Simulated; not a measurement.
# Ge2Sb2Te5: a line through a two-coordinate scan, part 2 of 2

One line of a two-coordinate grid on Ge2Sb2Te5 (P-3m1, No. 164; 9 atoms in the cell): lattice constant a (and b) is varied, at lattice constant c = 17.701 Å.

DFT PBEsol, scalar-relativistic, plane waves, PAW.

### 7 Grid point (4.286 Å, 17.701 Å)

input.yaml

```yaml
crystal:
  lattice:
    - [4.2864, 0.0, 0.0]
    - [-2.1432, 3.7121312908, 0.0]
    - [0.0, 0.0, 17.7015]
  atoms:
    - { symbol: Ge, position: [0.0, 0.0, 0.3377431858] }
    - { symbol: Ge, position: [0.0, 0.0, 0.6622568142] }
    - { symbol: Sb, position: [0.3333333333, 0.6666666667, 0.1166512047] }
    - { symbol: Sb, position: [0.6666666667, 0.3333333333, 0.8833487953] }
    - { symbol: Te, position: [0.0, 0.0, 0.0] }
    - { symbol: Te, position: [0.3333333333, 0.6666666667, 0.7813977855] }
    - { symbol: Te, position: [0.6666666667, 0.3333333333, 0.2186022145] }
    - { symbol: Te, position: [0.3333333333, 0.6666666667, 0.420221294] }
    - { symbol: Te, position: [0.6666666667, 0.3333333333, 0.579778706] }
basis:
  ecutwfc: 420
kpoints:
  mp_grid: { grid: [9, 9, 2] }
hamiltonian:
  xc: pbesol
  pseudopotentials: { kind: paw, paw: { folder: soft_1 } }
scf:
  occupations: { method: gaussian, width: 0.03 }
output:
  forces: true
  stress: true
  eigenvalues: true
  write_density: true
  write_potential: true
  elf: true
  volumetric_format: npy
```

Command:

```
> dft run input.yaml --threads 2 --pin off --max-ram 4096MiB --backend cpu --events-out ev --progress --plain --runs-dir out
```

The log of the run, shortened:

```text
Warning: <dir> the record states the generating functional pbe (its physics header spells it `PBE`), which answers neither for hamiltonian.xc's functional nor for the pbesol family's — results may be inconsistent (PPs are generated against a specific XC)
[...]
Warning: RAYON_NUM_THREADS=2 ignored (pool sized by the plan → 2); use --threads N
[...]
Pseudopotentials: kind: paw
Pseudopotential: Ge, paw, valence charge 14, recommended cutoff 420 eV (normal), <dir>
Pseudopotential: Sb, paw, valence charge 15, recommended cutoff 420 eV (normal), <dir>
Pseudopotential: Te, paw, valence charge 16, recommended cutoff 420 eV (normal), <dir>
Functional definition: PBEsol
[...]
Crystal: 9 atoms, lattice volume = 281.661 Å³
Basis set: ecut = 420 eV, 5501 PW (Γ), exchange–correlation on 60×60×240 points (8 copies of the dense FFT grid, shifted against one another)
Bands: 83, of which v1, the nominal top of the filled ones, is band 69 counted from 1 (68 counted from 0)
Symmetry: 12 space group operations
[...]
SCF iter   9: F=-55831.919925 eV  HF=-55831.919925 eV  |F-HF|=1.66e-8  |Δ(HF+E_count)|=   2.57e-7  Δρ=2.36e-6  dr2=2.16e-8  ethr=7.25e-11  ⟨swp⟩=18.7  Hψ=17218  notcnv=0
[...]
SCF converged after 9 iterations
Free energy (F): -55831.919925 eV
[...]
E sigma→0 (E₀):  -55831.919896 eV
Entropy (-TS):   -0.000057 eV (-0.006 meV/atom)
Fermi energy:    8.708749 eV
[...]
--- Forces (eV/Å), atoms counted from 1 ---
  atom   1  Ge     0.00000000    -0.00000000     0.27903989
  atom   2  Ge     0.00000000     0.00000000    -0.27903989
  atom   3  Sb     0.00000000    -0.00000000     0.15687121
  atom   4  Sb    -0.00000000     0.00000000    -0.15687121
  atom   5  Te     0.00000000    -0.00000000     0.00000000
  atom   6  Te     0.00000000    -0.00000000     0.39915817
  atom   7  Te     0.00000000     0.00000000    -0.39915817
  atom   8  Te     0.00000000     0.00000000    -0.36402312
[...]
--- Stress (GPa, compression-positive) ---
       -3.259608       0.000000      -0.000000
        0.000000      -3.259608       0.000000
       -0.000000       0.000000      -3.756183
  P = ⅓ Tr σ = -3.4251 GPa (-34.251 kbar)
--- Band table (eV; the first three rows and the last of 24) ---
[...]
```

It took 41 s on 2 threads of Arm Neoverse N1, shared host; peak memory 0.81 GiB.

Density in a lattice plane of the grid's cell (edges 4.29 and 17.70 Å, at 0.000 of the third edge), which holds Ge and Te.

Ten even steps from ' ' (0.01 e/Å³) to '@' (31.37 e/Å³):
```
            
            
            
            
            
            
@@          
            
            
            
            
            
@@          
            
            
            
            
            
            
**          
```
Columns run along the first of these edges and rows up along the second, over one cell in 6 and 20 even steps from the bottom left corner. Atoms in the plane (fractional): Ge at (0.00, 0.34), Ge at (0.00, 0.66), Te at (0.00, 0.00).

ELF in the same plane.

Ten even steps from ' ' (0.01) to '@' (0.65):
```
**%%++::++%%
--::++**++::
  ..++##++..
  ..%%@@%%..
++::**@@**::
##%%::..::%%
****++==++**
++++%%@@%%++
  ::##@@##::
    ..::..  
  ::##@@##::
++++%%@@%%++
****++==++**
##%%::..::%%
++::**@@**::
  ..%%@@%%..
  ..++##++..
--::++**++::
**%%++::++%%
..++%%..%%++
```
Columns run along the first of these edges and rows up along the second, over one cell in 6 and 20 even steps from the bottom left corner. Atoms in the plane (fractional): Ge at (0.00, 0.34), Ge at (0.00, 0.66), Te at (0.00, 0.00).

Both are smooth fields of the valence electrons: close to the nuclei they are not physical.

The highest ELF values outside the cores: 0.74 beside Te, off the lines to its neighbours, 1.3 Å from Te; 0.69 on the Te–Ge line, 1.3 Å from Te; 0.65 on the Te–Sb line, 1.3 Å from Te.

That is 25.4 meV/atom from the zero.

### 8 Changed: symmetry.detect false, ecutwfc 22.0 Ry

Edit input.yaml of step 7 so:

```diff
@@ -15,4 +15,5 @@
     - { symbol: Te, position: [0.6666666667, 0.3333333333, 0.579778706] }
+  symmetry: { detect: false }
 basis:
-  ecutwfc: 420
+  ecutwfc: "22.0 Ry"
 kpoints:
@@ -26,7 +27,3 @@
   forces: true
+  eigenvalues: true
   stress: true
-  eigenvalues: true
-  write_density: true
-  write_potential: true
-  elf: true
-  volumetric_format: npy
```

Command:

```
> dft run input.yaml --threads 2 --pin off --max-ram 4096MiB --backend cpu --events-out ev --progress --plain --runs-dir out
```

The log of the run, shortened:

```text
Warning: basis.ecutwfc = 299.325248705868 eV is below the records' recommended 420 eV, and the density's cutoff is lower with it unless basis.ecutrho_ratio is high enough to keep the records' density cutoff: compare with a run at a higher cutoff
Warning: <dir> the record states the generating functional pbe (its physics header spells it `PBE`), which answers neither for hamiltonian.xc's functional nor for the pbesol family's — results may be inconsistent (PPs are generated against a specific XC)
[...]
Warning: RAYON_NUM_THREADS=2 ignored (pool sized by the plan → 2); use --threads N
[...]
[... 5 set-up lines as earlier in the session ...]
[...]
Crystal: 9 atoms, lattice volume = 281.661 Å³
Basis set: ecut = 299.325248705868 eV, 3289 PW (Γ), exchange–correlation on 50×50×200 points (8 copies of the dense FFT grid, shifted against one another)
[...]
k-points: 82 of 162 (time reversal used)
[...]
SCF iter   1: F=—  HF=-55831.895969 eV  |F-HF|=—  |Δ(HF+E_count)|=         —  Δρ=1.53e-2  dr2=4.22e0  ethr=3.10e-3  ⟨swp⟩=6.2  Hψ=25612  notcnv=0  defer=18
[...]
SCF iter   9: F=-55831.529219 eV  HF=-55831.529219 eV  |F-HF|=7.81e-9  |Δ(HF+E_count)|=   1.59e-7  Δρ=1.93e-6  dr2=1.85e-8  ethr=7.25e-11  ⟨swp⟩=11.6  Hψ=28851  notcnv=0
[...]
SCF converged after 9 iterations
Free energy (F): -55831.529219 eV
[...]
E sigma→0 (E₀):  -55831.529189 eV
Entropy (-TS):   -0.000059 eV (-0.007 meV/atom)
Fermi energy:    8.710178 eV
[...]
--- Forces (eV/Å), atoms counted from 1 ---
  atom   1  Ge    -0.00000000     0.00000000     0.25127359
  atom   2  Ge     0.00000000    -0.00000000    -0.25127307
  atom   3  Sb    -0.00000000    -0.00000000     0.15925174
  atom   4  Sb     0.00000001    -0.00000000    -0.15924790
  atom   5  Te    -0.00000001     0.00000000    -0.00000178
  atom   6  Te    -0.00000000    -0.00000001     0.40674739
  atom   7  Te    -0.00000000     0.00000000    -0.40674921
  atom   8  Te     0.00000000     0.00000000    -0.33572473
[...]
--- Stress (GPa, compression-positive) ---
       -3.207638       0.000000      -0.000000
        0.000000      -3.207638       0.000000
       -0.000000       0.000000      -3.757559
  P = ⅓ Tr σ = -3.3909 GPa (-33.909 kbar)
--- Band table (eV; the first three rows and the last of 82) ---
[...]
```

Wall time 1.8 min (2 threads of Arm Neoverse N1, shared host); peak memory 1 GiB.

| run | ending | energy change | pressure (GPa) | gap (eV) | force (eV/Å) | cycles | time |
| --- | --- | --- | --- | --- | --- | --- | --- |
| step 7 | converged | 0 | -3.4 | 0.11 | 0.40 | 9 | 41 s |
| variant | converged | +43.4 meV/atom | -3.4 | 0.11 | 0.41 | 9 | 1.8 min |

Changing the use of symmetry and cutoff moves the energy by +43.4 meV/atom. The lower cutoff gives the higher energy: the smaller basis describes the state less well. The log warns that the cutoff is under what these potentials recommend, so the shift is basis error. The variant is not converged in its settings.

### 9 Grid point (4.328 Å, 17.701 Å)

Edit input.yaml of step 7 so:

```diff
@@ -2,4 +2,4 @@
   lattice:
-    - [4.2864, 0.0, 0.0]
-    - [-2.1432, 3.7121312908, 0.0]
+    - [4.3284, 0.0, 0.0]
+    - [-2.1642, 3.7485043577, 0.0]
     - [0.0, 0.0, 17.7015]
```

Command:

```
> dft run input.yaml --threads 2 --pin off --max-ram 4096MiB --backend cpu --events-out ev --progress --plain --runs-dir out
```

The log of the run, shortened:

```text
Warning: <dir> the record states the generating functional pbe (its physics header spells it `PBE`), which answers neither for hamiltonian.xc's functional nor for the pbesol family's — results may be inconsistent (PPs are generated against a specific XC)
[...]
Warning: RAYON_NUM_THREADS=2 ignored (pool sized by the plan → 2); use --threads N
[...]
[... 5 set-up lines as earlier in the session ...]
[...]
Crystal: 9 atoms, lattice volume = 287.207 Å³
Basis set: ecut = 420 eV, 5645 PW (Γ), exchange–correlation on 60×60×240 points (8 copies of the dense FFT grid, shifted against one another)
Bands: 83, of which v1, the nominal top of the filled ones, is band 69 counted from 1 (68 counted from 0)
[... 1 set-up line as earlier in the session ...]
[...]
SCF iter   9: F=-55831.791769 eV  HF=-55831.791769 eV  |F-HF|=1.72e-8  |Δ(HF+E_count)|=   2.72e-7  Δρ=2.34e-6  dr2=2.16e-8  ethr=7.25e-11  ⟨swp⟩=19.0  Hψ=17349  notcnv=0
[...]
SCF converged after 9 iterations
Free energy (F): -55831.791769 eV
[...]
E sigma→0 (E₀):  -55831.791763 eV
Entropy (-TS):   -0.000011 eV (-0.001 meV/atom)
Fermi energy:    8.410022 eV
[...]
--- Forces (eV/Å), atoms counted from 1 ---
  atom   1  Ge     0.00000000     0.00000000     0.32771615
  atom   2  Ge    -0.00000000    -0.00000000    -0.32771615
  atom   3  Sb     0.00000000     0.00000000     0.18442078
  atom   4  Sb     0.00000000    -0.00000000    -0.18442078
  atom   5  Te    -0.00000000     0.00000000     0.00000000
  atom   6  Te     0.00000000     0.00000000     0.46418658
  atom   7  Te    -0.00000000    -0.00000000    -0.46418658
  atom   8  Te    -0.00000000    -0.00000000    -0.41211039
[...]
--- Stress (GPa, compression-positive) ---
       -4.126656       0.000000      -0.000000
        0.000000      -4.126656      -0.000000
       -0.000000      -0.000000      -4.231785
  P = ⅓ Tr σ = -4.1617 GPa (-41.617 kbar)
--- Band table (eV; the first three rows and the last of 24) ---
[...]
```

Wall time 45 s (2 threads of Arm Neoverse N1, shared host); peak memory 0.81 GiB.

That is 39.7 meV/atom from the zero.

### 10 A further run, with the input changed

Edit input.yaml of step 9 so:

```diff
@@ -22,11 +22,9 @@
   pseudopotentials: { kind: paw, paw: { folder: soft_1 } }
+  hubbard: { sites: [{ species: Ge, l: p, u_eff: 40.0 }] }
 scf:
   occupations: { method: gaussian, width: 0.03 }
+  max_iter: 75
 output:
   forces: true
+  eigenvalues: true
   stress: true
-  eigenvalues: true
-  write_density: true
-  write_potential: true
-  elf: true
-  volumetric_format: npy
```

Command:

```
> dft run input.yaml --threads 2 --pin off --max-ram 4096MiB --backend cpu --events-out ev --progress --plain --runs-dir out
```

The log of the run, shortened:

```text
Warning: <dir> the record states the generating functional pbe (its physics header spells it `PBE`), which answers neither for hamiltonian.xc's functional nor for the pbesol family's — results may be inconsistent (PPs are generated against a specific XC)
[...]
Warning: RAYON_NUM_THREADS=2 ignored (pool sized by the plan → 2); use --threads N
Ge: projections on atomic orbitals take those of the free atom [Ar] 3d10 4s2 4p2, of charge +0.00 (hamiltonian.pseudopotentials.projection_atoms); the dataset's partial waves leave at most 1.4e-6 of an orbital's norm unspanned inside its sphere
Sb: projections on atomic orbitals take those of the free atom [Kr] 4d10 5s2 5p3, of charge +0.00 (hamiltonian.pseudopotentials.projection_atoms); the dataset's partial waves leave at most 6.1e-6 of an orbital's norm unspanned inside its sphere
[...]
SCF iter  17: F=-55799.050375 eV  HF=-55799.050375 eV  |F-HF|=6.36e-9  |Δ(HF+E_count)|=   9.61e-8  Δρ=9.09e-7  dr2=5.61e-9  ethr=7.25e-11  ⟨swp⟩=28.3  Hψ=17538  notcnv=0
[...]
SCF converged after 17 iterations
Free energy (F): -55799.050375 eV
[...]
E sigma→0 (E₀):  -55799.047619 eV
Entropy (-TS):   -0.005510 eV (-0.612 meV/atom)
Fermi energy:    9.566220 eV
[...]
--- Forces (eV/Å), atoms counted from 1 ---
  atom   1  Ge     0.00000000    -0.00000000    -0.27846916
  atom   2  Ge    -0.00000000     0.00000000     0.27846916
  atom   3  Sb     0.00000000     0.00000000    -0.30974611
  atom   4  Sb     0.00000000    -0.00000000     0.30974611
  atom   5  Te    -0.00000000    -0.00000000     0.00000000
  atom   6  Te     0.00000000     0.00000000     2.58309057
  atom   7  Te    -0.00000000    -0.00000000    -2.58309057
  atom   8  Te     0.00000000    -0.00000000     2.37040831
[...]
--- Stress (GPa, compression-positive) ---
       16.125351      -0.000000       0.000000
        0.000000      16.125351       0.000000
        0.000000       0.000000       6.826645
  P = ⅓ Tr σ = 13.0258 GPa (130.258 kbar)
--- Band table (eV; the first three rows and the last of 24) ---
[...]
Occupation matrices written to <dir>
```

Wall time 57 s (2 threads of Arm Neoverse N1, shared host); peak memory 1.1 GiB.

### 11 Checking the result

The program finished normally, with warnings (filled band counts differ across k points, pseudo functional mismatch). It gives a pressure of 13 GPa and a largest force of 2.6 eV/Å, far from the sound run.

The suspect setting: hamiltonian.hubbard.sites is [{species: Ge, l: p, u_eff: 40.0}]. The Hubbard parameter is far from any physical value.

The way back: delete hamiltonian.hubbard.sites.

| run | ending | energy change | pressure (GPa) | gap (eV) | force (eV/Å) | cycles | time |
| --- | --- | --- | --- | --- | --- | --- | --- |
| step 9 | converged | 0 | -4.2 | 0.13 | 0.46 | 9 | 45 s |
| altered | converged | +3.64 eV/atom (U changed: no physical gain or loss) | 13.0 | 0.00 | 2.58 | 17 | 57 s |

Changing the Hubbard U moves the energy by +3.64 eV/atom, and the pressure goes from -4.2 to 13.0 GPa, the gap on the mesh closes (it was 0.13 eV) and the largest force goes from 0.46 to 2.58 eV/Å. The U term adds an energy of its own, so the shift says nothing about which run is better.

### 12 The line in numbers

What follows sums up all 2 parts.

| lattice constant a (and b) (Å) | step | energy (meV/atom) | slope (meV/atom per Å) | pressure (GPa) | band gap on the k-mesh (eV) | largest force on an atom (eV/Å) |
| --- | --- | --- | --- | --- | --- | --- |
| 4.076 | 3 | 11.8 | −184 | 1.48 | 0.000 | 0.13 |
| 4.118 | 4 | 6.3 | −76 | 0.29 | 0.000 | 0.09 |
| 4.160 | 5 | 5.2 | 20 | −0.74 | 0.000 | 0.18 |
| 4.202 | 6 | 8.0 | 115 | −1.71 | 0.000 | 0.25 |
| 4.244 | – | 14.8 | 208 | −2.61 | 0.042 | 0.33 |
| 4.286 | 7 | 25.4 | 297 | −3.42 | 0.106 | 0.40 |
| 4.328 | 9 | 39.7 | 380 | −4.16 | 0.130 | 0.46 |

Energies count from the relaxed crystal. Rows without a step come from runs not printed here or follow by symmetry. Slopes come from the forces (and the stress, where the cell changes), not from differences of energies.

| run | outcome |
| --- | --- |
| step 8, run with symmetry.detect false, ecutwfc 22.0 Ry (against step 7) | +43.4 meV/atom |
| step 10, run with hubbard.sites [{species: Ge, l: p, u_eff: 40.0}] (against step 9) | converged, 17 SCF cycles; not a sound result |

**Reading.** Along the line the energy is lowest at 4.160 Å, 5.2 meV/atom from the zero. A fit to energies and slopes at the lowest point and its two neighbours puts the minimum at 4.1507 Å, with a curvature of about 2100 meV/atom per Å². The highest point computed, at 4.328 Å, lies 34.5 meV/atom above the lowest. The gap on the mesh reads zero on part of the line; semilocal functionals close small gaps early. This is one cut through a surface in two coordinates; the map's lowest point lies off it. A rigid map gives upper bounds: relaxing the other coordinates can only lower a point. The gap on the mesh closes on part of the grid. These runs have no spin-orbit coupling; with Sb, Te it would split and shift bands.
